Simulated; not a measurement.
# Tl: stress in a strained cell

Tl is deformed so: equal xx and yy strain of -2 %. What stress and forces result, by LAPW, PAW and all-electron datasets made for the crystal?

Method: DFT LDA, scalar-relativistic.

### 1 The starting structure

Symmetry: Im-3m, No. 229, cubic system. Conventional cell: a = 3.882 Å, b = 3.882 Å, c = 3.882 Å, α = 90.00°, β = 90.00°, γ = 90.00°. Around Tl (site symmetry m-3m) lie 8 Tl at 3.36 Å.

Coordinates:

```
Tl
1.0
    -1.94100    1.94100    1.94100
     1.94100   -1.94100    1.94100
     1.94100    1.94100   -1.94100
Tl
1
Direct
  0.00000 0.00000 0.00000
```

### 2 The deformed structure

Space group Im-3m before, I4/mmm after.

### 3 LAPW, all electrons

The input, input.yaml:

```yaml
crystal:
  lattice:
    - [-1.90218, 1.90218, 1.941]
    - [1.90218, -1.90218, 1.941]
    - [1.90218, 1.90218, -1.941]
  atoms:
    - { symbol: Tl, position: [0.0, 0.0, 0.0] }
kpoints:
  mp_grid: { grid: [13, 13, 13] }
  band_path:
    path:
      - [0.0, 0.0, 0.0]
      - [0.0, 0.0, 0.5]
      - [0.25, 0.25, 0.25]
      - [0.0, 0.5, 0.0]
      - [0.0, 0.0, 0.0]
      - [0.5, 0.5, -0.5]
      - [0.4901, 0.5099, -0.4901]
      - [-0.4901, 0.4901, 0.4901]
      - [0.0, 0.0, 0.0]
    npoints: 5
scf:
  occupations: { method: fermi_dirac, width: 0.05 }
hamiltonian:
  xc: lda
  pseudopotentials: { kind: all_electron, lapw: { basis_error: 0.00025 } }
output:
  forces: true
  stress: true
  eigenvalues: true
```

On the command line:

```bash
dft run input.yaml --threads 1 --pin off --max-ram 3072MiB --backend cpu --events-out ev --progress --plain --runs-dir out
```

What it wrote, cut to the lines that bear on the results:

```text
LAPW: plane waves up to 7.369 Å⁻¹, error target 2.5e-4 eV per atom; small_component_spin mean_spin; Tl in spheres of 1.659 Å, 35 of its electrons in bands, Dirac shells []
[...]
Pseudopotentials: kind: all_electron
Pseudopotential: Tl, LAPW, valence charge 35, Koelling and Harmon's equation, gaussian nucleus
Functional definition: SPW92
[...]
Crystal: 1 atoms, lattice volume = 28.092 Å³
Basis set: ecut = 206.8999427650277 eV, 193 PW (Γ), exchange–correlation at level 2
Bands: 22, of which v1, the nominal top of the filled ones, is band 18 counted from 1 (17 counted from 0)
Symmetry: 16 space group operations
Space group: I4/mmm (ITA 139), of the structure as read, at distance tolerance 3.0e-5 Å
k-points: 196 of 2197
[...]
SCF iter   1: F=—  HF=-550478.912563 eV  |F-HF|=—  |Δ(HF+E_count)|=         —  Δρ=4.38e-3  dr2=4.00e-3  ethr=1.13e-5  ⟨swp⟩=3.8  Hψ=28982  notcnv=0
[...]
SCF iter   7: F=-550478.878239 eV  HF=-550478.878239 eV  |F-HF|=2.81e-8  |Δ(HF+E_count)|=   2.46e-7  Δρ=1.96e-5  dr2=8.32e-8  ethr=5.08e-9  ⟨swp⟩=2.0  Hψ=12649  notcnv=0
[...]
NSCF: frozen V_eff on 41 k-points
SCF converged after 7 iterations
Free energy (F): -550478.878239 eV
[...]
E sigma→0 (E₀):  -550478.875855 eV
Entropy (-TS):   -0.004767 eV (-4.767 meV/atom)
Fermi energy:    15.544658 eV
[...]
--- Forces (eV/Å), atoms counted from 1 ---
  atom   1  Tl    -0.00000000     0.00000000     0.00000000
[...]
--- Stress (GPa, compression-positive) ---
       -1.310678       0.000000      -0.000000
        0.000000      -1.310678      -0.000000
       -0.000000      -0.000000      -0.913463
  P = ⅓ Tr σ = -1.1783 GPa (-11.783 kbar)
--- Band table (eV; the first three rows and the last of 196) ---
  k-point 0: bands = ["-111.1512", "-94.5474", "-94.5472", "-94.5472", "-94.5472", "-94.5471", "-94.5470", "-94.5470", "-56.2373", "-56.2372", "-56.2372", "3.9680", "3.9680", "3.9956", "4.4206", "4.4479", "5.3898", "26.4166", "26.5718", "26.5718", "27.8419", "28.1136"]
[...]
```

Wall time 19 s (1 thread of Arm Neoverse V2, shared host); peak memory 0.41 GiB.

Read from it: pressure -1.18 GPa; no gap.

### 4 Frozen-core PAW

The input, input.yaml:

```yaml
crystal:
  lattice:
    - [-1.90218, 1.90218, 1.941]
    - [1.90218, -1.90218, 1.941]
    - [1.90218, 1.90218, -1.941]
  atoms:
    - { symbol: Tl, position: [0.0, 0.0, 0.0] }
kpoints:
  mp_grid: { grid: [13, 13, 13] }
scf:
  occupations: { method: fermi_dirac, width: 0.05 }
hamiltonian:
  xc: lda
  pseudopotentials: { kind: paw }
output:
  forces: true
  stress: true
  eigenvalues: true
  efg: { contact_densities: true }
```

On the command line:

```bash
dft run input.yaml --threads 1 --pin off --max-ram 3072MiB --backend cpu --events-out ev --progress --plain --runs-dir out
```

What it wrote, cut to the lines that bear on the results:

```text
Tl: output.efg is read without spin–orbit coupling, which moves field gradients at and beside such atoms by some per cent and up to a factor of two; PAW files take it under magnetization.noncollinear and magnetization.spin_orbit
[...]
Pseudopotentials: kind: paw
Pseudopotential: Tl, paw, valence charge 13, recommended cutoff 420 eV (normal)
Functional definition: SPW92
[...]
Crystal: 1 atoms, lattice volume = 28.092 Å³
Basis set: ecut = 420 eV, 555 PW (Γ)
Bands: 11, of which v1, the nominal top of the filled ones, is band 7 counted from 1 (6 counted from 0)
Symmetry: 16 space group operations
Space group: I4/mmm (ITA 139), of the structure as read, at distance tolerance 3.0e-5 Å
k-points: 196 of 2197
[...]
SCF iter   1: F=—  HF=-11146.588110 eV  |F-HF|=—  |Δ(HF+E_count)|=         —  Δρ=4.99e-3  dr2=5.63e-3  ethr=1.77e-3  ⟨swp⟩=5.8  Hψ=14025  notcnv=0
[...]
SCF converged after 6 iterations
Free energy (F): -11146.585114 eV
[...]
E sigma→0 (E₀):  -11146.582728 eV
Entropy (-TS):   -0.004770 eV (-4.770 meV/atom)
Fermi energy:    10.226985 eV
[...]
--- Forces (eV/Å), atoms counted from 1 ---
  atom   1  Tl    -0.00000000     0.00000000     0.00000000
[...]
--- Stress (GPa, compression-positive) ---
       -1.318292       0.000000       0.000000
        0.000000      -1.318292       0.000000
        0.000000       0.000000      -0.921287
  P = ⅓ Tr σ = -1.1860 GPa (-11.860 kbar)
--- PAW observables at the nuclei: V_zz in 10²¹ V/m², potentials from the cell's mean, atoms counted from 1 ---
  atom   1  Tl V_zz =    -0.063469   η = 0.0000   by run symmetry: allowed
            electrostatic potential = -17135.874512 V   contact ρ = 15225304.461513 e/Å³
--- Band table (eV; the first three rows and the last of 196) ---
  k-point 0: bands = ["-1.3505", "-1.3505", "-1.3230", "-0.8981", "-0.8709", "0.0710", "21.0994", "21.2545", "21.2545", "22.5259", "22.7976"]
[...]
```

Run time: 3.4 s. Hardware: 1 thread of Arm Neoverse V2, shared host; peak memory 0.37 GiB.

In short: pressure -1.19 GPa; no gap; Vzz Tl -0.06 (η = 0.00) (10²¹ V/m²).

### 5 All-electron PAW on datasets made for the crystal

Edit input.yaml of step 4 so:

```diff
@@ -13,3 +13,3 @@
   xc: lda
-  pseudopotentials: { kind: paw }
+  pseudopotentials: { kind: all_electron, datasets: crystal }
 output:
```

On the command line:

```bash
dft run input.yaml --threads 1 --pin off --max-ram 3072MiB --backend cpu --events-out ev --progress --plain --runs-dir out
```

What it wrote, cut to the lines that bear on the results:

```text
[...]
Tl: output.efg is read without spin–orbit coupling, which moves field gradients at and beside such atoms by some per cent and up to a factor of two; PAW files take it under magnetization.noncollinear and magnetization.spin_orbit
[...]
Pseudopotentials: kind: all_electron
Pseudopotential: Tl, paw, valence charge 13, recommended cutoff 260 eV (normal), Koelling and Harmon's equation, gaussian nucleus
Functional definition: SPW92
[...]
Crystal: 1 atoms, lattice volume = 28.092 Å³
Basis set: ecut = 260 eV, 257 PW (Γ)
Bands: 11, of which v1, the nominal top of the filled ones, is band 7 counted from 1 (6 counted from 0)
Symmetry: 16 space group operations
Space group: I4/mmm (ITA 139), of the structure as read, at distance tolerance 3.0e-5 Å
k-points: 196 of 2197
[...]
In the spheres:  the bands' charges fall short by 2.1e-6 e at most (sound up to 1e-3)
Fermi energy:    15.544637 eV
[...]
  The terms above E_closure are by the made datasets' own strengths, without shells solved beside the bands.
--- Forces (eV/Å), atoms counted from 1 ---
  atom   1  Tl     0.00000000     0.00000000    -0.00000000
[...]
--- Stress (GPa, compression-positive) ---
       -1.310926      -0.000000       0.000000
       -0.000000      -1.310926      -0.000000
       -0.000000      -0.000000      -0.913624
  P = ⅓ Tr σ = -1.1785 GPa (-11.785 kbar)
--- PAW observables at the nuclei: V_zz in 10²¹ V/m², potentials from the cell's mean, atoms counted from 1 ---
  atom   1  Tl V_zz =    -0.065396   η = 0.0000   by run symmetry: allowed
            electrostatic potential = -17129.326469 V   contact ρ = 15214802.144237 e/Å³
--- Band table (eV; the first three rows and the last of 196) ---
  k-point 0: bands = ["3.9678", "3.9678", "3.9954", "4.4205", "4.4478", "5.3898", "26.4165", "26.5717", "26.5717"]
[...]
```

Run time: 10 s. Hardware: 1 thread of Arm Neoverse V2, shared host; peak memory 0.38 GiB.

In short: pressure -1.18 GPa; no gap; Vzz Tl -0.07 (η = 0.00) (10²¹ V/m²).

### 6 Side by side

Stress (GPa, compression positive):

```
          method     xx     yy     zz    yz    xz    xy
            LAPW  -1.31  -1.31  -0.91  0.00  0.00  0.00
             PAW  -1.32  -1.32  -0.92  0.00  0.00  0.00
crystal datasets  -1.31  -1.31  -0.91  0.00  0.00  0.00
```

```
          method  pressure (GPa)  Vzz Tl (10²¹ V/m²)  SCF cycles, all passes
            LAPW           -1.18                   –                       7
             PAW           -1.19               -0.06                       6
crystal datasets           -1.18               -0.07                       8
```

### 7 Outcome

```
                                 quantity                                              value
                                 pressure  LAPW -1.18, PAW -1.19, crystal datasets -1.18 GPa
largest shear or deviatoric stress (LAPW)                                           0.26 GPa
```

The largest part of the stress beyond the pressure is 0.26 GPa in size, in the zz component. No run of the undeformed cell stands beside it, so the pressure holds what the given cell had before the change. PAW: stress within 0.01 GPa of LAPW. Crystal datasets: stress within 0.01 GPa of LAPW. Spin-orbit coupling is left out, though the cell holds Tl; in elements this heavy it can shift bands and gaps by tenths of an eV.
